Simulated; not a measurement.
**VMo3S8: a closer look at a trial structure**

Aim: for this structure of VMo3S8, see whether it has a gap, which orbitals make up the states near it and how charge is shared, tighten the relaxation, test it by its phonons and repeat the electronic structure at other levels of theory.

Computed with an electronic-structure code (DFT PBE, scalar-relativistic, plane waves, PAW, unless a step names another level, unless a step's input says otherwise).

5 further runs of the same task are left out: 2 that didn't finish, 3 set aside as unsound or not needed.

### 1 The system as given

The structure is trigonal, space group R-3m (No. 166). Conventional cell: a = 6.376 Å, b = 6.376 Å, c = 22.491 Å, α = 90.00°, β = 90.00°, γ = 120.00°. Around V (site symmetry -3m) lie 6 S at 2.37 Å. Mo (site symmetry 2/m) has 6 S at 2.42 to 2.43 Å as nearest neighbours. Around S (site symmetry m) lie 1 V at 2.37 Å and 2 Mo at 2.42 Å. Around S (site symmetry 3m) lie 3 Mo at 2.43 Å.

As a file:

```cif
data_structure
_symmetry_space_group_name_H-M 'P 1'
_symmetry_Int_Tables_number 1
_cell_length_a 8.3522
_cell_length_b 8.3522
_cell_length_c 8.3522
_cell_angle_alpha 44.880
_cell_angle_beta 44.880
_cell_angle_gamma 44.880
_cell_volume 263.99
loop_
_atom_site_label
_atom_site_type_symbol
_atom_site_fract_x
_atom_site_fract_y
_atom_site_fract_z
_atom_site_occupancy
V1 V 0.50000 0.50000 0.50000 1
Mo1 Mo 0.50000 0.00000 0.00000 1
Mo2 Mo 0.00000 0.50000 0.00000 1
Mo3 Mo 0.00000 0.00000 0.50000 1
S1 S 0.59386 0.10619 0.59386 1
S2 S 0.59386 0.59386 0.10619 1
S3 S 0.10619 0.59386 0.59386 1
S4 S 0.09640 0.09640 0.09640 1
S5 S 0.40614 0.89381 0.40614 1
S6 S 0.40614 0.40614 0.89381 1
S7 S 0.89381 0.40614 0.40614 1
S8 S 0.90360 0.90360 0.90360 1
```

The cell was relaxed beforehand at this level, from a generated guess; it needn't be the stable form of this composition. At a tolerance of 0.05 Å it has space group R-3m (No. 166); it has 22.00 Å³/atom, an uncorrected energy of -0.69 eV/atom over the elements.

### 2 Bands, states and charges

Contents of input.yaml:

```yaml
crystal:
  lattice:
    - [3.1882116528, 1.840714856, 7.4971220567]
    - [-3.1882116528, 1.840714856, 7.4971220567]
    - [0.0, -3.681429712, 7.4971220567]
  atoms:
    - { symbol: V, position: [0.5, 0.5, 0.5] }
    - { symbol: Mo, position: [0.5, 0.0, 0.0] }
    - { symbol: Mo, position: [0.0, 0.5, 0.0] }
    - { symbol: Mo, position: [0.0, 0.0, 0.5] }
    - { symbol: S, position: [0.5938576968, 0.1061886195, 0.5938576968] }
    - { symbol: S, position: [0.5938576968, 0.5938576968, 0.1061886195] }
    - { symbol: S, position: [0.1061886195, 0.5938576968, 0.5938576968] }
    - { symbol: S, position: [0.0964037161, 0.0964037161, 0.0964037161] }
    - { symbol: S, position: [0.4061423032, 0.8938113805, 0.4061423032] }
    - { symbol: S, position: [0.4061423032, 0.4061423032, 0.8938113805] }
    - { symbol: S, position: [0.8938113805, 0.4061423032, 0.4061423032] }
    - { symbol: S, position: [0.9035962839, 0.9035962839, 0.9035962839] }
basis:
  ecutwfc: 420
kpoints:
  mp_grid: { grid: [6, 6, 6] }
  band_path:
    path:
      - [[0.0, 0.0, 0.0], [0.5, 0.5, 0.5], [0.79314568, 0.20685432, 0.5]]
      - [[0.5, -0.20685432, 0.20685432], [0.5, 0.0, 0.0], [0.0, 0.0, 0.0], [0.35342716, -0.35342716, 0.0]]
      - [[0.64657284, 0.0, 0.35342716], [0.5, 0.0, 0.5], [0.0, 0.0, 0.0]]
    npoints: 10
hamiltonian:
  xc: pbe
scf:
  occupations: { method: gaussian, width: 0.1 }
  n_extra_bands: 30
output:
  forces: true
  stress: true
  eigenvalues: true
  populations: true
  dos: { projected: true, de: 0.02, nscf_kmesh: { grid: [8, 8, 8] } }
  bader: false
  write_density: true
  write_potential: true
  elf: true
  volumetric_format: npy
```

Run with:

```bash
> dft run input.yaml --threads 4 --pin off --max-ram 8192MiB --backend cpu --events-out ev --progress --plain --runs-dir out
```

Standard output:

```text
Warning: RAYON_NUM_THREADS=4 ignored (pool sized by the plan → 4); use --threads N
scf.n_extra_bands = 30 over 52 filled bands (N_el = 103.0): the run solves 82 bands
Engine: dft, x86_64-unknown-linux-gnu
Pseudopotentials: kind: paw
Pseudopotential: V, paw, valence charge 13, recommended cutoff 420 eV (normal), V.paw
Pseudopotential: Mo, paw, valence charge 14, recommended cutoff 420 eV (normal), Mo.paw
Pseudopotential: S, paw, valence charge 6, recommended cutoff 420 eV (normal), S.paw
Functional definition: PBE
  parameter kappa = 0.804
  parameter beta = 0.06672455060314922
  exchange = pbe_x(kappa = kappa, mu = beta*pi^2/3)
  correlation = pbe_c(beta = beta)
Crystal: 12 atoms, lattice volume = 263.985 Å³
Basis set: ecut = 420 eV, 5197 PW (Γ), exchange–correlation on 120×120×120 points (8 copies of the dense FFT grid, shifted against one another)
Bands: 82, of which v1, the nominal top of the filled ones, is band 52 counted from 1 (51 counted from 0)
Symmetry: 12 space group operations
Space group: R-3m (ITA 166), of the structure as read, at distance tolerance 6.4e-5 Å
k-points: 32 of 216
Non-local potential: V, projectors of the file, l = 0: 3, l = 1: 2, l = 2: 3, l = 3: 1
Non-local potential: Mo, projectors of the file, l = 0: 3, l = 1: 2, l = 2: 2, l = 3: 1
Non-local potential: S, projectors of the file, l = 0: 2, l = 1: 2, l = 2: 2
PAW form: soft (Blöchl's): semilocal exchange-correlation on the pseudo side does not see the compensation charge
PAW one-centre angular grid: V, 590 points (default); XC on 64 Gauss nodes
PAW one-centre angular grid: Mo, 590 points (default); XC on 64 Gauss nodes
PAW one-centre angular grid: S, 110 points (default); XC on 64 Gauss nodes
Initial density: superposition of atomic densities (neutral atoms: chi_scale 0, normalization atom), corrected by the library's trained network
Initial wavefunctions: pseudopotential atomic-orbital guess
Functional: x = pbe(κ = 0.804, μ = 0.2195149727645171), c = pbe(β = 0.06672455060314922)
SCF iter   1: F=—  HF=-25005.242886 eV  |F-HF|=—  |Δ(HF+E_count)|=         —  Δρ=7.86e-3  dr2=2.14e-1  ethr=1.77e-3  ⟨swp⟩=7.7  Hψ=12769  notcnv=0  defer=240
preconditioner: auto → LDOS  [insulator: Δε(μ)=0.151 eV  Ē_g=10.197 eV  σ=0.100 eV  W_gap=0.69  n_scr=58 (ndim 8)  ℏωp=19.3 eV  f_vac=0.192  D(μ)=1.17/eV (n_scr^D=2)  ε∞_Penn≈4.6  β→1.0]
SCF iter   2: F=—  HF=-25005.593470 eV  |F-HF|=—  |Δ(HF+E_count)|=   3.51e-1  Δρ=3.17e-2  dr2=5.21e0  ethr=2.08e-4  ⟨swp⟩=2.2  Hψ=4968  notcnv=0  defer=703  recentre
SCF iter   3: F=—  HF=-25005.238646 eV  |F-HF|=—  |Δ(HF+E_count)|=   3.55e-1  Δρ=7.13e-3  dr2=2.15e-1  ethr=2.08e-4  ⟨swp⟩=2.3  Hψ=3845  notcnv=0  defer=703
SCF iter   4: F=—  HF=-25005.226876 eV  |F-HF|=—  |Δ(HF+E_count)|=   1.18e-2  Δρ=2.30e-3  dr2=1.12e-2  ethr=2.08e-4  ⟨swp⟩=1.8  Hψ=2988  notcnv=0  defer=391
SCF iter   5: F=—  HF=-25005.227410 eV  |F-HF|=—  |Δ(HF+E_count)|=   5.34e-4  Δρ=7.34e-4  dr2=1.44e-3  ethr=1.09e-5  ⟨swp⟩=2.5  Hψ=2808  notcnv=0  defer=391
SCF iter   6: F=—  HF=-25005.227566 eV  |F-HF|=—  |Δ(HF+E_count)|=   1.57e-4  Δρ=2.12e-4  dr2=6.76e-5  ethr=1.39e-6  ⟨swp⟩=2.0  Hψ=2258  notcnv=0  defer=391
SCF iter   7: F=—  HF=-25005.227863 eV  |F-HF|=—  |Δ(HF+E_count)|=   2.96e-4  Δρ=4.89e-5  dr2=3.76e-6  ethr=6.56e-8  ⟨swp⟩=2.1  Hψ=2980  notcnv=0  defer=341
SCF iter   8: F=—  HF=-25005.227865 eV  |F-HF|=—  |Δ(HF+E_count)|=   2.13e-6  Δρ=1.01e-5  dr2=1.37e-7  ethr=3.65e-9  ⟨swp⟩=2.0  Hψ=2947  notcnv=0  defer=341
SCF iter   9: F=-25005.227865 eV  HF=-25005.227865 eV  |F-HF|=4.35e-8  |Δ(HF+E_count)|=   1.49e-7  Δρ=3.63e-6  dr2=5.73e-8  ethr=9.71e-11  ⟨swp⟩=21.7  Hψ=23014  notcnv=0
SCF 1 converged in 9 iterations: F = -25005.227865 eV  dr2 = 5.73e-8
NSCF: frozen V_eff on 73 k-points
NSCF: frozen V_eff on 65 k-points
SCF converged after 9 iterations
Free energy (F): -25005.227865 eV
Harris-Foulkes:  -25005.227865 eV  (|F-HF|=4.35e-8)
Internal energy: -25005.221639 eV  (E = F + TS)
E sigma→0 (E₀):  -25005.224752 eV
Entropy (-TS):   -0.006226 eV (-0.519 meV/atom)
Fermi energy:    7.531083 eV
--- Per-component energies (eV) ---
  E_band       = -1004.869083
  E_kinetic    = 2511.686152
  E_local      = -11992.309837  (includes V_loc(G=0)·N_el)
  E_nonlocal   = 608.212779
  E_hartree    = 5042.434712
  E_xc         = -1457.133748
  E_vxc        = -1551.080333  (∫ρ·V_xc dr)
  E_paw        = -15516.981939  (= ΣΔE_a)
  E_vpaw       = -666.266278  (= ΣTr[D̂ρ^β])
  E_aug_tail   = 0.000417  (compensation charges beyond the density's cutoff)
  E_ewald      = -4201.130174
  E_smearing   = -0.006226  (= −TS)
  E_closure    = -0.000000  (closes the sum)
  Σ components = -25005.227865   (vs F -25005.227865, Δ=0.00e0)
--- Forces (eV/Å), atoms counted from 1 ---
  atom   1  V      0.00000000     0.00000000     0.00000000
  atom   2  Mo    -0.00000000    -0.00000000     0.00000000
  atom   3  Mo     0.00000000     0.00000000    -0.00000000
  atom   4  Mo     0.00000000    -0.00000000    -0.00000000
  atom   5  S     -0.00033192     0.00019163     0.00128415
  atom   6  S     -0.00000000    -0.00038327     0.00128415
  atom   7  S      0.00033192     0.00019163     0.00128415
  atom   8  S      0.00000000     0.00000000    -0.00113635
  atom   9  S      0.00033192    -0.00019163    -0.00128415
  atom  10  S     -0.00000000     0.00038327    -0.00128415
  atom  11  S     -0.00033192    -0.00019163    -0.00128415
  atom  12  S      0.00000000    -0.00000000     0.00113635
  max |Σ_I F_I| component: 4.66e-18 eV/Å
--- Stress (GPa, compression-positive) ---
        0.004085       0.000000       0.000000
        0.000000       0.004085       0.000000
        0.000000       0.000000       0.000093
  P = ⅓ Tr σ = 0.0028 GPa (0.028 kbar)
--- Band table (eV; the first three rows and the last of 32) ---
  k-point 0: bands = ["-57.3562", "-54.1851", "-54.1578", "-54.1578", "-31.2884", "-31.2884", "-31.0603", "-28.5372", "-28.4061", "-28.4061", "-28.2409", "-28.2093", "-28.2067", "-28.2067", "-28.1529", "-28.1529", "-7.1888", "-6.0177", "-5.6860", "-5.4814", "-5.4814", "-4.9235", "-4.9056", "-4.9056", "0.8238", "0.8708", "0.8708", "1.3282", "2.3646", "2.4345", "2.4345", "2.8431", "3.0051", "3.0051", "3.5981", "3.7536", "3.7536", "4.1627", "4.1627", "4.8749", "4.8749", "4.8926", "5.0750", "5.6968", "5.7643", "5.7643", "6.0044", "6.0044", "6.0919", "6.8327", "6.8928", "6.8928", "7.4727", "7.4727", "8.4816", "8.4816", "8.6774", "9.1398", "9.3570", "9.3570", "10.5499", "10.5499", "10.8837", "10.8837", "11.1652", "11.6982", "11.6982", "11.8141", "12.6290", "12.7560", "12.7560", "12.8140", "13.7699", "13.8825", "13.8825", "13.9217", "14.3251", "14.6049", "14.6049", "16.2765", "16.6540", "16.6540"]
  k-point 1: bands = ["-57.3562", "-54.1835", "-54.1594", "-54.1578", "-31.2882", "-31.2878", "-31.0603", "-28.5208", "-28.4041", "-28.3946", "-28.2493", "-28.2262", "-28.2101", "-28.2061", "-28.1569", "-28.1533", "-7.0823", "-5.9877", "-5.6896", "-5.5021", "-5.4496", "-5.1001", "-4.9629", "-4.9535", "1.0168", "1.0506", "1.1970", "1.4644", "2.2428", "2.3284", "2.3286", "3.0551", "3.1457", "3.2159", "3.4906", "3.6119", "3.7888", "3.9331", "4.2009", "4.7852", "4.8340", "4.8660", "5.0213", "5.1226", "5.3054", "5.8208", "5.9825", "6.1779", "6.4043", "6.5761", "6.6302", "6.8584", "7.7144", "7.8481", "8.4611", "8.4665", "8.6190", "9.0423", "9.1419", "9.2869", "10.2394", "10.4654", "10.5597", "10.7480", "10.9469", "11.3224", "11.5650", "11.7134", "13.0431", "13.1058", "13.1592", "13.1682", "13.9625", "14.0779", "14.1366", "14.4563", "14.8534", "15.1598", "15.2500", "16.1173", "16.3936", "16.4409"]
  k-point 2: bands = ["-57.3561", "-54.1794", "-54.1636", "-54.1578", "-31.2878", "-31.2866", "-31.0603", "-28.4840", "-28.3911", "-28.3631", "-28.2790", "-28.2775", "-28.2143", "-28.1979", "-28.1661", "-28.1538", "-6.7785", "-5.9432", "-5.8222", "-5.4784", "-5.4453", "-5.3601", "-5.0794", "-5.0738", "1.4843", "1.4965", "1.8240", "1.9162", "2.2247", "2.2262", "2.3867", "2.9781", "3.1522", "3.2800", "3.3229", "3.6465", "3.7745", "3.8983", "4.1111", "4.1389", "4.4002", "4.6931", "4.7978", "4.8463", "5.0046", "5.6199", "5.8346", "5.9978", "6.0121", "6.7448", "7.1579", "7.1862", "7.9960", "8.2380", "8.2744", "8.2896", "8.4822", "8.7213", "8.9191", "9.2375", "9.7604", "10.0869", "10.1327", "10.4198", "10.6395", "10.8301", "11.4293", "11.6422", "13.5551", "13.8949", "13.9712", "14.0333", "14.4512", "14.6055", "14.7821", "15.3057", "15.3880", "15.6630", "15.8108", "16.0609", "16.2052", "16.4876"]
  k-point 31: bands = ["-57.3561", "-54.1851", "-54.1578", "-54.1578", "-31.2884", "-31.2884", "-31.0603", "-28.5372", "-28.4060", "-28.4060", "-28.2409", "-28.2093", "-28.2067", "-28.2067", "-28.1529", "-28.1529", "-7.1716", "-6.0474", "-5.6732", "-5.4692", "-5.4692", "-4.9417", "-4.9215", "-4.9215", "0.8104", "0.8544", "0.8544", "1.4853", "2.3927", "2.4626", "2.4626", "2.9412", "3.0863", "3.0863", "3.5948", "3.7508", "3.7508", "4.1657", "4.1657", "4.5135", "4.7047", "4.7047", "4.7691", "5.7818", "5.8350", "5.8350", "6.0149", "6.0149", "6.1037", "6.8945", "6.8945", "7.1687", "7.4814", "7.4814", "8.4816", "8.4816", "8.6774", "9.1131", "9.3128", "9.3128", "10.5505", "10.5505", "10.8566", "10.8566", "11.1296", "11.7134", "11.7134", "11.7847", "12.6799", "12.8673", "12.8673", "13.1585", "13.5932", "13.5932", "13.6327", "14.4446", "14.7434", "14.9468", "14.9468", "15.0376", "16.0243", "16.0243"]
--- Löwdin populations: 12 sites ---
  site symbol       q [e]
     0      V     12.3657
     1     Mo     13.6339
     2     Mo     13.6339
     3     Mo     13.6339
     4      S      6.1299
     5      S      6.1299
     6      S      6.1299
     7      S      6.0752
     8      S      6.1299
     9      S      6.1299
    10      S      6.1299
    11      S      6.0752
  spilling = 0.007793 (of n_electrons = 103.000000)
```

It took 98 s on 4 threads of Intel Xeon at 2.50GHz (Skylake/Cascade Lake), shared host; peak memory 1.5 GiB.

Site by site:

```
atom  Löwdin electrons
  V1             12.37
 Mo2             13.63
 Mo3             13.63
 Mo4             13.63
  S5              6.13
  S6              6.13
  S7              6.13
  S8              6.08
  S9              6.13
 S10              6.13
 S11              6.13
 S12              6.08
```

The Löwdin counts miss 0.80 of the 103 electrons, which the atomic orbitals do not span, so they are no charges.

bands.tsv at the labelled points (eV, zero at the Fermi level; the bands nearest the Fermi level):

```tsv
point	band 49	band 50	band 51	band 52	band 53	band 54	band 55	band 56
Γ	-1.44	-0.70	-0.64	-0.64	-0.06	-0.06	0.95	0.95
T	-1.43	-0.64	-0.64	-0.36	-0.05	-0.05	0.95	0.95
H2	-0.57	-0.50	-0.41	0.22	0.33	0.39	0.46	0.76
H0	-0.57	-0.50	-0.41	0.22	0.33	0.39	0.46	0.76
L	-1.35	-0.97	0.16	0.21	0.26	0.32	0.76	0.85
Γ	-1.44	-0.70	-0.64	-0.64	-0.06	-0.06	0.95	0.95
S0	-0.53	-0.52	-0.41	0.20	0.31	0.37	0.64	0.64
S2	-0.53	-0.52	-0.41	0.20	0.31	0.37	0.64	0.64
F	-1.28	-0.90	0.08	0.14	0.35	0.40	0.72	0.81
Γ	-1.44	-0.70	-0.64	-0.64	-0.06	-0.06	0.95	0.95
```

States per cell in windows of 1 eV, from dos.tsv and pdos.tsv (zero at the Fermi level):

```csv
from,to,total,V 3d,Mo 4d,S 3p
-6,-5,10.58,0.31,2.60,6.94
-5,-4,9.31,0.40,2.39,5.75
-4,-3,11.24,0.95,3.06,6.61
-3,-2,10.48,0.60,1.52,7.77
-2,-1,5.61,0.31,1.54,3.55
-1,0,5.90,1.06,2.67,2.00
0,1,8.91,1.89,3.36,3.45
1,2,8.20,1.80,4.64,1.49
2,3,6.97,1.65,1.91,2.74
3,4,6.34,0.45,2.44,2.78
4,5,2.69,0.06,1.10,0.99
5,6,1.47,0.01,0.03,0.05
```

A further 50 or so states lie below the table's range.

Axes a, b and c in the maps are those of this run's conventional cell (a, b, c = 6.376, 6.376, 22.491 Å).

Density in a lattice plane of the grid's cell (edges 6.38 and 22.49 Å, at 0.000 of the third edge), which holds V and Mo and S.

Ten even steps from '0' (0.00 e/Å³) to '9' (16.72 e/Å³):
```
000000
000000
000000
000000
000000
000000
000000
000000
000000
900300
000000
000000
000000
000000
000000
000000
000000
000000
000000
000000
```
Columns run along the first of these edges and rows up along the second, over one cell in 6 and 20 even steps from the bottom left corner. Atoms in the plane (fractional): V at (0.00, 0.50), Mo at (0.50, 0.50), S at (0.50, 0.10), S at (0.00, 0.10), S at (0.50, 0.90), S at (0.00, 0.90).

ELF in the same plane.

Ten even steps from '0' (0.00) to '9' (0.94):
```
944944
077077
512621
133033
067076
011011
000000
066066
176267
712221
176267
066066
000000
011011
067076
133033
512621
077077
944944
000000
```
Columns run along the first of these edges and rows up along the second, over one cell in 6 and 20 even steps from the bottom left corner. Atoms in the plane (fractional): V at (0.00, 0.50), Mo at (0.50, 0.50), S at (0.50, 0.10), S at (0.00, 0.10), S at (0.50, 0.90), S at (0.00, 0.90).

Both are smooth fields of the valence electrons: close to the nuclei they are not physical.

Outside the cores ELF peaks at 0.95 beside S, off the lines to its neighbours, 0.8 Å from S; 0.85 on the S–Mo line, 0.8 Å from S; 0.85 on the S–V line, 0.8 Å from S.

(Part 1 of 4 ends here.)
